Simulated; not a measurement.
# Cl⁺ in [Ne] 3s2 3p4: an all-electron calculation

Wanted: eigenvalues, radial structure and energy terms of the chlorine ion Cl+.

The numbers are computed with a radial shooting solver on a logarithmic mesh, Libxc functionals (non-relativistic Kohn-Sham, TPSS, spin-polarised, spherical densities, point nucleus; open shells are filled with parallel spins first), except any that are marked as measured or tabulated.

## 1. The system

```
element       : chlorine (Z = 17)
charge        : +1
electrons     : 16
configuration : [Ne] 3s2 3p4
```

The outer shells:

Cl⁺
```
[Ne] core
3s [↑↓]
3p [↑↓][↑ ][↑ ]
```

## 2. The calculation

Settings of this run:

```text
Z 17
configuration [Ne] 3s2 3p4 4s0 3d0
relativity non-relativistic
functional tpss,tpss
spin polarised
nucleus point
```

**Question.** What will this run give?

**Answer**, as computed:

```
                        quantity                     value
                    total energy        -459.69537 hartree
exchange-correlation share of it                    6.06 %
                            −T/E                    0.9988
          highest occupied level       3p down, -18.175 eV
    most extended occupied level  3p down, <r> = 1.73 bohr
 radius at density 0.001 e/bohr³                 3.55 bohr
    maxima of the radial density                         3
         ionisation energy, NIST          23.814 (exp.) eV
```

**Reading.** The radial density shows 3 maxima for 3 occupied principal shells. −T/E = 0.9988, near the virial value of 1. Minus the highest eigenvalue, 18.175 eV, is 76 % of the tabulated ionisation energy (23.814 eV); the potential of a semilocal functional falls off too fast, so its top eigenvalue is too shallow. Open shells are spherical and high-spin; term and fine-structure splittings are not resolved.

**Sources of the measured values.**

NIST reports: ionisation energy of Cl⁺ 23.8136 eV.

Timing: the run behind this took 0.12 s (wall time) on one thread (processor not recorded).
